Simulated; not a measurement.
**GePNH (quartet): PBE, r2SCAN, PBE0, B3LYP, BHLYP over vertical spin and charge gaps and displaced geometries, cc-pVDZ**

Aim: run GePNH (quartet) with these functionals over vertical spin and charge gaps and displaced geometries, and hold them against the top wave-function level at the same points.

Program: an electronic-structure code, Gaussian basis. Level of theory: cc-pVDZ, all electrons in the functionals. These are calculated values, not measurements.

The runs, in order: PBE, r2SCAN, PBE0, B3LYP, BHLYP, at charge 0, quartet; charge 0, doublet; charge 0, sextet; charge 1, triplet; charge 1, quintet; displaced geometry v1; displaced geometry v2 (not every functional at every point).

31 further runs of the same task are left out: 7 for a known fault of the program, 8 that didn't finish, 16 set aside as unsound or not needed.

## Step 1: The geometry

The geometry is a PBE0/def2-TZVP stationary point (not a proven minimum). No spin-orbit coupling is included. The filled d shell of Ge may be among the frozen orbitals whatever the setting's name suggests; the logs give the count.

4 atoms, charge 0, spin multiplicity 4.

Atoms are counted from 1 here; the program's logs count them from 0.

Bond lengths: Ge1–P2 2.340 Å, P2–N3 1.544 Å, N3–H4 1.008 Å. Angles: Ge1–P2–N3 112.6°, P2–N3–H4 134.4°.

No dispersion term is added. B3LYP takes the VWN-RPA correlation.

The geometry shown and the zero of energy belong to the point charge 0, quartet. The yardstick, RCCSDT(Q), and other wave-function levels (R restricted, U unrestricted, valence and pair active spaces) come from earlier runs.

## Step 2: PBE, charge 0, quartet

in.yaml reads:

```yaml
crystal:
  periodic: [false, false, false]
  atoms:
    - {symbol: Ge, position_ang: [0.000000, -0.088165, 1.003333]}
    - {symbol: P, position_ang: [0.000000, 0.538146, -1.251469]}
    - {symbol: N, position_ang: [0.000000, -0.676259, -2.205119]}
    - {symbol: H, position_ang: [0.000000, -0.785688, -3.207505]}
basis:
  gaussian: {orbitals: cc-pVDZ}
magnetization: {spin_polarized: true, initial_magnetization: 3}
hamiltonian: {xc: {name: PBE}}
output: {orbitals: {seedname: orbitals}}
```

Run with:

```
$ dft run in.yaml --threads 1 --pin off --events-out ev --progress --plain --max-ram 2393MiB
```

Log, cut to the lines that bear on the results:

```text
Functional definition: PBE
  name "PBE"
  cite "Perdew, Burke & Ernzerhof, Phys. Rev. Lett. 77, 3865 (1996) doi:10.1103/PhysRevLett.77.3865"
  parent pbe
[...]
701 factors; integrals over basis functions are off by at most 1.3e-3 eV
[...]
mean field -67295.42164915 eV, -2473.0611311310 hartree, gradient 3.1e-5 eV, S^2 3.755290; 3 other end points of the search recorded, 0 dependent functions left out
reference -67295.42168145 eV, -2473.0611323181 hartree; 29, 26 occupied and 35, 38 virtual orbitals, 701 factors
Total energy: -67295.42168145 eV, -2473.0611323181 hartree
```

Run time: 4.9 s. Hardware: 1 thread of Arm Neoverse V2, shared host.

From the report: ⟨S²⟩ of the determinant 3.755 (pure quartet: 3.75).

## Step 3: PBE, charge 0, doublet

in.yaml: that of step 2 with these lines changed.

```diff
@@ -9,3 +9,3 @@
   gaussian: {orbitals: cc-pVDZ}
-magnetization: {spin_polarized: true, initial_magnetization: 3}
+magnetization: {spin_polarized: true, initial_magnetization: 1}
 hamiltonian: {xc: {name: PBE}}
```

Same command.

Log, cut to the lines that bear on the results:

```text
Functional definition: PBE
  name "PBE"
  cite "Perdew, Burke & Ernzerhof, Phys. Rev. Lett. 77, 3865 (1996) doi:10.1103/PhysRevLett.77.3865"
  parent pbe
[...]
701 factors; integrals over basis functions are off by at most 1.3e-3 eV
[...]
mean field -67295.44340137 eV, -2473.0619305107 hartree, gradient 1.1e-5 eV, S^2 1.283162; 16 other end points of the search recorded, 0 dependent functions left out
reference -67295.44343308 eV, -2473.0619316759 hartree; 28, 27 occupied and 36, 37 virtual orbitals, 701 factors
Total energy: -67295.44343308 eV, -2473.0619316759 hartree
```

Wall time 22 s (1 thread of Arm Neoverse V2, shared host).

From the report: ⟨S²⟩ of the determinant 1.283 (pure doublet: 0.75). The determinant is far from a pure spin state, so its energy mixes those of several spin states (harmless only where they are near-degenerate, as at dissociation).

From charge 0, quartet: -21.8 meV.

## Step 4: PBE, charge 0, sextet

in.yaml: that of step 3 with these lines changed.

```diff
@@ -9,3 +9,3 @@
   gaussian: {orbitals: cc-pVDZ}
-magnetization: {spin_polarized: true, initial_magnetization: 1}
+magnetization: {spin_polarized: true, initial_magnetization: 5}
 hamiltonian: {xc: {name: PBE}}
```

Same command.

Log, cut to the lines that bear on the results:

```text
Functional definition: PBE
  name "PBE"
  cite "Perdew, Burke & Ernzerhof, Phys. Rev. Lett. 77, 3865 (1996) doi:10.1103/PhysRevLett.77.3865"
  parent pbe
[...]
701 factors; integrals over basis functions are off by at most 1.3e-3 eV
[...]
mean field -67291.11367319 eV, -2472.9028159346 hartree, gradient 1.9e-6 eV, S^2 8.754106; 8 other end points of the search recorded, 0 dependent functions left out
reference -67291.11370591 eV, -2472.9028171372 hartree; 30, 25 occupied and 34, 39 virtual orbitals, 701 factors
Total energy: -67291.11370591 eV, -2472.9028171372 hartree
```

Wall time 9.5 s (1 thread of Arm Neoverse V2, shared host).

From the report: ⟨S²⟩ of the determinant 8.754 (pure sextet: 8.75).

From charge 0, quartet: +4308.0 meV.

## Step 5: PBE, charge 1, triplet

in.yaml: that of step 4 with these lines changed.

```diff
@@ -9,3 +9,4 @@
   gaussian: {orbitals: cc-pVDZ}
-magnetization: {spin_polarized: true, initial_magnetization: 5}
+total_charge: 1
+magnetization: {spin_polarized: true, initial_magnetization: 2}
 hamiltonian: {xc: {name: PBE}}
```

Same command.

Log, cut to the lines that bear on the results:

```text
Functional definition: PBE
  name "PBE"
  cite "Perdew, Burke & Ernzerhof, Phys. Rev. Lett. 77, 3865 (1996) doi:10.1103/PhysRevLett.77.3865"
  parent pbe
[...]
701 factors; integrals over basis functions are off by at most 1.3e-3 eV
[...]
mean field -67288.25742125 eV, -2472.7978506120 hartree, gradient 2.2e-5 eV, S^2 2.009344; 5 other end points of the search recorded, 0 dependent functions left out
reference -67288.25745025 eV, -2472.7978516776 hartree; 28, 26 occupied and 36, 38 virtual orbitals, 701 factors
Total energy: -67288.25745025 eV, -2472.7978516776 hartree
```

Run time: 7 s. Hardware: 1 thread of Arm Neoverse V2, shared host.

From the report: ⟨S²⟩ of the determinant 2.009 (pure triplet: 2.00).

From charge 0, quartet: +7164.2 meV.

## Step 6: PBE, charge 1, quintet

in.yaml: that of step 5 with these lines changed.

```diff
@@ -10,3 +10,3 @@
 total_charge: 1
-magnetization: {spin_polarized: true, initial_magnetization: 2}
+magnetization: {spin_polarized: true, initial_magnetization: 4}
 hamiltonian: {xc: {name: PBE}}
```

The command is unchanged.

Log, cut to the lines that bear on the results:

```text
Functional definition: PBE
  name "PBE"
  cite "Perdew, Burke & Ernzerhof, Phys. Rev. Lett. 77, 3865 (1996) doi:10.1103/PhysRevLett.77.3865"
  parent pbe
[...]
701 factors; integrals over basis functions are off by at most 1.3e-3 eV
[...]
mean field -67285.07273281 eV, -2472.6808154703 hartree, gradient 2.0e-5 eV, S^2 6.004579; 12 other end points of the search recorded, 0 dependent functions left out
reference -67285.07276426 eV, -2472.6808166262 hartree; 29, 25 occupied and 35, 39 virtual orbitals, 701 factors
Total energy: -67285.07276426 eV, -2472.6808166262 hartree
```

It took 14 s on 1 thread of Arm Neoverse V2, shared host.

From the report: ⟨S²⟩ of the determinant 6.005 (pure quintet: 6.00).

From charge 0, quartet: +10348.9 meV.

## Step 7: PBE, displaced geometry v1

in.yaml reads:

```yaml
crystal:
  periodic: [false, false, false]
  atoms:
    - {symbol: Ge, position_ang: [-0.004874, -0.088880, 1.012797]}
    - {symbol: P, position_ang: [-0.005708, 0.521288, -1.253158]}
    - {symbol: N, position_ang: [0.042256, -0.633807, -2.249421]}
    - {symbol: H, position_ang: [-0.060521, -0.806050, -3.222005]}
basis:
  gaussian: {orbitals: cc-pVDZ}
magnetization: {spin_polarized: true, initial_magnetization: 3}
hamiltonian: {xc: {name: PBE}}
output: {orbitals: {seedname: orbitals}}
```

Launched as before.

Log, cut to the lines that bear on the results:

```text
Functional definition: PBE
  name "PBE"
  cite "Perdew, Burke & Ernzerhof, Phys. Rev. Lett. 77, 3865 (1996) doi:10.1103/PhysRevLett.77.3865"
  parent pbe
[...]
701 factors; integrals over basis functions are off by at most 1.2e-3 eV
[...]
mean field -67295.34927659 eV, -2473.0584714885 hartree, gradient 1.5e-5 eV, S^2 3.754910; 1 other end points of the search recorded, 0 dependent functions left out
reference -67295.34930875 eV, -2473.0584726703 hartree; 29, 26 occupied and 35, 38 virtual orbitals, 701 factors
Total energy: -67295.34930875 eV, -2473.0584726703 hartree
```

Wall time 2.8 s (1 thread of Arm Neoverse V2, shared host).

From the report: ⟨S²⟩ of the determinant 3.755 (pure quartet: 3.75).

From charge 0, quartet: +72.4 meV.

## Step 8: PBE, displaced geometry v2

in.yaml reads:

```yaml
crystal:
  periodic: [false, false, false]
  atoms:
    - {symbol: Ge, position_ang: [0.053512, -0.086838, 0.999719]}
    - {symbol: P, position_ang: [-0.111362, 0.547847, -1.243489]}
    - {symbol: N, position_ang: [-0.034741, -0.698982, -2.205319]}
    - {symbol: H, position_ang: [0.048367, -0.863681, -3.189491]}
basis:
  gaussian: {orbitals: cc-pVDZ}
magnetization: {spin_polarized: true, initial_magnetization: 3}
hamiltonian: {xc: {name: PBE}}
output: {orbitals: {seedname: orbitals}}
```

Launched as before.

Log, cut to the lines that bear on the results:

```text
Functional definition: PBE
  name "PBE"
  cite "Perdew, Burke & Ernzerhof, Phys. Rev. Lett. 77, 3865 (1996) doi:10.1103/PhysRevLett.77.3865"
  parent pbe
[...]
701 factors; integrals over basis functions are off by at most 1.2e-3 eV
[...]
mean field -67295.45080382 eV, -2473.0622025456 hartree, gradient 2.1e-5 eV, S^2 3.756185; 1 other end points of the search recorded, 0 dependent functions left out
reference -67295.45083601 eV, -2473.0622037286 hartree; 29, 26 occupied and 35, 38 virtual orbitals, 701 factors
Total energy: -67295.45083601 eV, -2473.0622037286 hartree
```

Run time: 2.9 s. Hardware: 1 thread of Arm Neoverse V2, shared host.

From the report: ⟨S²⟩ of the determinant 3.756 (pure quartet: 3.75).

From charge 0, quartet: -29.2 meV.

## Step 9: r2SCAN, charge 0, quartet

in.yaml reads:

```yaml
crystal:
  periodic: [false, false, false]
  atoms:
    - {symbol: Ge, position_ang: [0.000000, -0.088165, 1.003333]}
    - {symbol: P, position_ang: [0.000000, 0.538146, -1.251469]}
    - {symbol: N, position_ang: [0.000000, -0.676259, -2.205119]}
    - {symbol: H, position_ang: [0.000000, -0.785688, -3.207505]}
basis:
  gaussian: {orbitals: cc-pVDZ}
magnetization: {spin_polarized: true, initial_magnetization: 3}
hamiltonian: {xc: {name: r2SCAN}}
```

Launched as before.

Log, cut to the lines that bear on the results:

```text
Functional definition: r2SCAN
  name "r2SCAN"
  cite "Furness, Kaplan, Ning, Perdew & Sun, J. Phys. Chem. Lett. 11, 8208 (2020) doi:10.1021/acs.jpclett.0c02405"
  cite "Furness, Kaplan, Ning, Perdew & Sun, J. Phys. Chem. Lett. 11, 9248 (2020) doi:10.1021/acs.jpclett.0c03077"
  parent r2scan
[...]
701 factors; integrals over basis functions are off by at most 1.3e-3 eV
[...]
mean field -67308.03959277 eV, -2473.5248320064 hartree, gradient 7.3e-5 eV, S^2 3.765114; 3 other end points of the search recorded, 0 dependent functions left out
reference -67308.03960258 eV, -2473.5248323670 hartree; 29, 26 occupied and 35, 38 virtual orbitals, 701 factors
Total energy: -67308.03960258 eV, -2473.5248323670 hartree
```

Run time: 13 s. Hardware: 1 thread of Arm Neoverse V2, shared host.

From the report: ⟨S²⟩ of the determinant 3.765 (pure quartet: 3.75).

## Step 10: r2SCAN, charge 0, doublet

in.yaml: that of step 9 with these lines changed.

```diff
@@ -9,3 +9,4 @@
   gaussian: {orbitals: cc-pVDZ}
-magnetization: {spin_polarized: true, initial_magnetization: 3}
+magnetization: {spin_polarized: true, initial_magnetization: 1}
 hamiltonian: {xc: {name: r2SCAN}}
+output: {forces: true}
```

Same command.

Log:

```text
Functional definition: r2SCAN
  name "r2SCAN"
  cite "Furness, Kaplan, Ning, Perdew & Sun, J. Phys. Chem. Lett. 11, 8208 (2020) doi:10.1021/acs.jpclett.0c02405"
  cite "Furness, Kaplan, Ning, Perdew & Sun, J. Phys. Chem. Lett. 11, 9248 (2020) doi:10.1021/acs.jpclett.0c03077"
  parent r2scan
  parameter k0 = 0.174
  parameter k1 = 0.065
  parameter a1 = 4.9479
  exchange = r2scan_x(k0 = k0, k1 = k1, a1 = a1)
  correlation = r2scan_c
701 factors; integrals over basis functions are off by at most 1.3e-3 eV
mean field evaluation 1: about -67296.7463 eV, gradient 4.7e1 eV
mean field evaluation 2: about -67165.3079 eV, gradient 1.2e2 eV
mean field evaluation 4: about -67286.5158 eV, gradient 4.6e1 eV
mean field evaluation 8: about -67307.8426 eV, gradient 1.0e0 eV
mean field evaluation 16: about -67307.9671 eV, gradient 2.0e-1 eV
mean field evaluation 32: about -67301.9930 eV, gradient 3.5e1 eV
mean field evaluation 64: about -67306.4497 eV, gradient 1.3e1 eV
mean field evaluation 96: about -67307.9689 eV, gradient 7.7e-2 eV
mean field evaluation 128: about -67307.2717 eV, gradient 5.7e-4 eV
mean field evaluation 160: about -67306.9809 eV, gradient 4.4e0 eV
mean field -67308.01709343 eV, -2473.5240051708 hartree, gradient 7.0e-6 eV, S^2 1.402046; 15 other end points of the search recorded, 0 dependent functions left out
the calculation of the forces begins
reference -67308.01710313 eV, -2473.5240055272 hartree; 28, 27 occupied and 36, 37 virtual orbitals, 701 factors
Total energy: -67308.01710313 eV, -2473.5240055272 hartree
Atom 0 at     0.000000    -0.088165     1.003333 Å, force     0.000000     0.284431    -0.068852 eV/Å
Atom 1 at     0.000000     0.538146    -1.251469 Å, force    -0.000000     1.309467     1.297291 eV/Å
Atom 2 at     0.000000    -0.676259    -2.205119 Å, force     0.000000    -2.158708    -0.677831 eV/Å
Atom 3 at     0.000000    -0.785688    -3.207505 Å, force    -0.000000     0.564810    -0.550608 eV/Å
Dipole moment:    -0.000000     0.030055    -0.230572 e Å
```

Run time: 74 s. Hardware: 1 thread of Arm Neoverse V2, shared host.

From the report: ⟨S²⟩ of the determinant 1.402 (pure doublet: 0.75). The determinant is far from a pure spin state, so its energy mixes those of several spin states (harmless only where they are near-degenerate, as at dissociation).

From charge 0, quartet: +22.5 meV.

## Step 11: r2SCAN, charge 0, sextet

in.yaml: that of step 10 with these lines changed.

```diff
@@ -9,4 +9,3 @@
   gaussian: {orbitals: cc-pVDZ}
-magnetization: {spin_polarized: true, initial_magnetization: 1}
+magnetization: {spin_polarized: true, initial_magnetization: 5}
 hamiltonian: {xc: {name: r2SCAN}}
-output: {forces: true}
```

The command is unchanged.

Log, cut to the lines that bear on the results:

```text
Functional definition: r2SCAN
  name "r2SCAN"
  cite "Furness, Kaplan, Ning, Perdew & Sun, J. Phys. Chem. Lett. 11, 8208 (2020) doi:10.1021/acs.jpclett.0c02405"
  cite "Furness, Kaplan, Ning, Perdew & Sun, J. Phys. Chem. Lett. 11, 9248 (2020) doi:10.1021/acs.jpclett.0c03077"
  parent r2scan
[...]
701 factors; integrals over basis functions are off by at most 1.3e-3 eV
[...]
mean field -67304.03081465 eV, -2473.3775121277 hartree, gradient 2.1e-5 eV, S^2 8.760441; 4 other end points of the search recorded, 0 dependent functions left out
reference -67304.03082458 eV, -2473.3775124928 hartree; 30, 25 occupied and 34, 39 virtual orbitals, 701 factors
Total energy: -67304.03082458 eV, -2473.3775124928 hartree
```

Run time: 14 s. Hardware: 1 thread of Arm Neoverse V2, shared host.

From the report: ⟨S²⟩ of the determinant 8.760 (pure sextet: 8.75).

From charge 0, quartet: +4008.8 meV.

## Step 12: r2SCAN, charge 1, triplet

in.yaml: that of step 11 with these lines changed.

```diff
@@ -9,3 +9,4 @@
   gaussian: {orbitals: cc-pVDZ}
-magnetization: {spin_polarized: true, initial_magnetization: 5}
+total_charge: 1
+magnetization: {spin_polarized: true, initial_magnetization: 2}
 hamiltonian: {xc: {name: r2SCAN}}
```

Same command.

Log, cut to the lines that bear on the results:

```text
Functional definition: r2SCAN
  name "r2SCAN"
  cite "Furness, Kaplan, Ning, Perdew & Sun, J. Phys. Chem. Lett. 11, 8208 (2020) doi:10.1021/acs.jpclett.0c02405"
  cite "Furness, Kaplan, Ning, Perdew & Sun, J. Phys. Chem. Lett. 11, 9248 (2020) doi:10.1021/acs.jpclett.0c03077"
  parent r2scan
[...]
701 factors; integrals over basis functions are off by at most 1.3e-3 eV
[...]
mean field -67300.67447205 eV, -2473.2541688122 hartree, gradient 3.6e-5 eV, S^2 2.029735; 6 other end points of the search recorded, 0 dependent functions left out
reference -67300.67448190 eV, -2473.2541691742 hartree; 28, 26 occupied and 36, 38 virtual orbitals, 701 factors
Total energy: -67300.67448190 eV, -2473.2541691742 hartree
```

It took 18 s on 1 thread of Arm Neoverse V2, shared host.

From the report: ⟨S²⟩ of the determinant 2.030 (pure triplet: 2.00).

From charge 0, quartet: +7365.1 meV.

## Step 13: r2SCAN, charge 1, quintet

in.yaml: that of step 12 with these lines changed.

```diff
@@ -10,3 +10,4 @@
 total_charge: 1
-magnetization: {spin_polarized: true, initial_magnetization: 2}
+magnetization: {spin_polarized: true, initial_magnetization: 4}
 hamiltonian: {xc: {name: r2SCAN}}
+output: {forces: true}
```

Launched as before.

Log:

```text
Functional definition: r2SCAN
  name "r2SCAN"
  cite "Furness, Kaplan, Ning, Perdew & Sun, J. Phys. Chem. Lett. 11, 8208 (2020) doi:10.1021/acs.jpclett.0c02405"
  cite "Furness, Kaplan, Ning, Perdew & Sun, J. Phys. Chem. Lett. 11, 9248 (2020) doi:10.1021/acs.jpclett.0c03077"
  parent r2scan
  parameter k0 = 0.174
  parameter k1 = 0.065
  parameter a1 = 4.9479
  exchange = r2scan_x(k0 = k0, k1 = k1, a1 = a1)
  correlation = r2scan_c
701 factors; integrals over basis functions are off by at most 1.3e-3 eV
mean field evaluation 1: about -67271.7608 eV, gradient 6.9e1 eV
mean field evaluation 2: about -67042.6999 eV, gradient 1.4e2 eV
mean field evaluation 4: about -67282.9322 eV, gradient 3.7e1 eV
mean field evaluation 8: about -67297.7254 eV, gradient 3.0e-1 eV
mean field evaluation 16: about -67297.7269 eV, gradient 1.4e-3 eV
mean field evaluation 32: about -67295.6846 eV, gradient 7.1e0 eV
mean field evaluation 64: about -67296.2332 eV, gradient 8.3e-1 eV
mean field -67297.72694985 eV, -2473.1458493694 hartree, gradient 3.9e-5 eV, S^2 6.011624; 9 other end points of the search recorded, 0 dependent functions left out
the calculation of the forces begins
reference -67297.72696009 eV, -2473.1458497458 hartree; 29, 25 occupied and 35, 39 virtual orbitals, 701 factors
Total energy: -67297.72696009 eV, -2473.1458497458 hartree
Atom 0 at     0.000000    -0.088165     1.003333 Å, force     0.000000     0.111403    -0.943900 eV/Å
Atom 1 at     0.000000     0.538146    -1.251469 Å, force    -0.000000     3.060393     3.192390 eV/Å
Atom 2 at     0.000000    -0.676259    -2.205119 Å, force     0.000000    -3.021460    -1.289736 eV/Å
Atom 3 at     0.000000    -0.785688    -3.207505 Å, force     0.000000    -0.150336    -0.958754 eV/Å
Dipole moment:    -0.000000    -0.058604    -0.540205 e Å
```

Wall time 25 s (1 thread of Arm Neoverse V2, shared host).

From the report: ⟨S²⟩ of the determinant 6.012 (pure quintet: 6.00).

From charge 0, quartet: +10312.6 meV.

## Step 14: r2SCAN, displaced geometry v1

in.yaml reads:

```yaml
crystal:
  periodic: [false, false, false]
  atoms:
    - {symbol: Ge, position_ang: [-0.004874, -0.088880, 1.012797]}
    - {symbol: P, position_ang: [-0.005708, 0.521288, -1.253158]}
    - {symbol: N, position_ang: [0.042256, -0.633807, -2.249421]}
    - {symbol: H, position_ang: [-0.060521, -0.806050, -3.222005]}
basis:
  gaussian: {orbitals: cc-pVDZ}
magnetization: {spin_polarized: true, initial_magnetization: 3}
hamiltonian: {xc: {name: r2SCAN}}
output: {forces: true}
```

Same command.

Log:

```text
Functional definition: r2SCAN
  name "r2SCAN"
  cite "Furness, Kaplan, Ning, Perdew & Sun, J. Phys. Chem. Lett. 11, 8208 (2020) doi:10.1021/acs.jpclett.0c02405"
  cite "Furness, Kaplan, Ning, Perdew & Sun, J. Phys. Chem. Lett. 11, 9248 (2020) doi:10.1021/acs.jpclett.0c03077"
  parent r2scan
  parameter k0 = 0.174
  parameter k1 = 0.065
  parameter a1 = 4.9479
  exchange = r2scan_x(k0 = k0, k1 = k1, a1 = a1)
  correlation = r2scan_c
701 factors; integrals over basis functions are off by at most 1.2e-3 eV
mean field evaluation 1: about -67299.4520 eV, gradient 4.3e1 eV
mean field evaluation 2: about -67204.6857 eV, gradient 1.1e2 eV
mean field evaluation 4: about -67303.5059 eV, gradient 2.2e1 eV
mean field evaluation 8: about -67307.9778 eV, gradient 3.1e-1 eV
mean field evaluation 16: about -67307.9782 eV, gradient 3.7e-4 eV
mean field -67307.97815799 eV, -2473.5225743199 hartree, gradient 8.9e-5 eV, S^2 3.764003; 1 other end points of the search recorded, 0 dependent functions left out
the calculation of the forces begins
reference -67307.97816783 eV, -2473.5225746816 hartree; 29, 26 occupied and 35, 38 virtual orbitals, 701 factors
Total energy: -67307.97816783 eV, -2473.5225746816 hartree
Atom 0 at    -0.004874    -0.088880     1.012797 Å, force     0.021964    -0.131693     0.138319 eV/Å
Atom 1 at    -0.005708     0.521288    -1.253158 Å, force    -0.084468     1.971095     1.209788 eV/Å
Atom 2 at     0.042256    -0.633807    -2.249421 Å, force     0.123449    -1.710638    -0.264991 eV/Å
Atom 3 at    -0.060521    -0.806050    -3.222005 Å, force    -0.060945    -0.128764    -1.083115 eV/Å
Dipole moment:    -0.038388     0.049844    -0.412673 e Å
```

Wall time 9 s (1 thread of Arm Neoverse V2, shared host).

From the report: ⟨S²⟩ of the determinant 3.764 (pure quartet: 3.75).

From charge 0, quartet: +61.4 meV.

(Continued in part 2 of 3.)
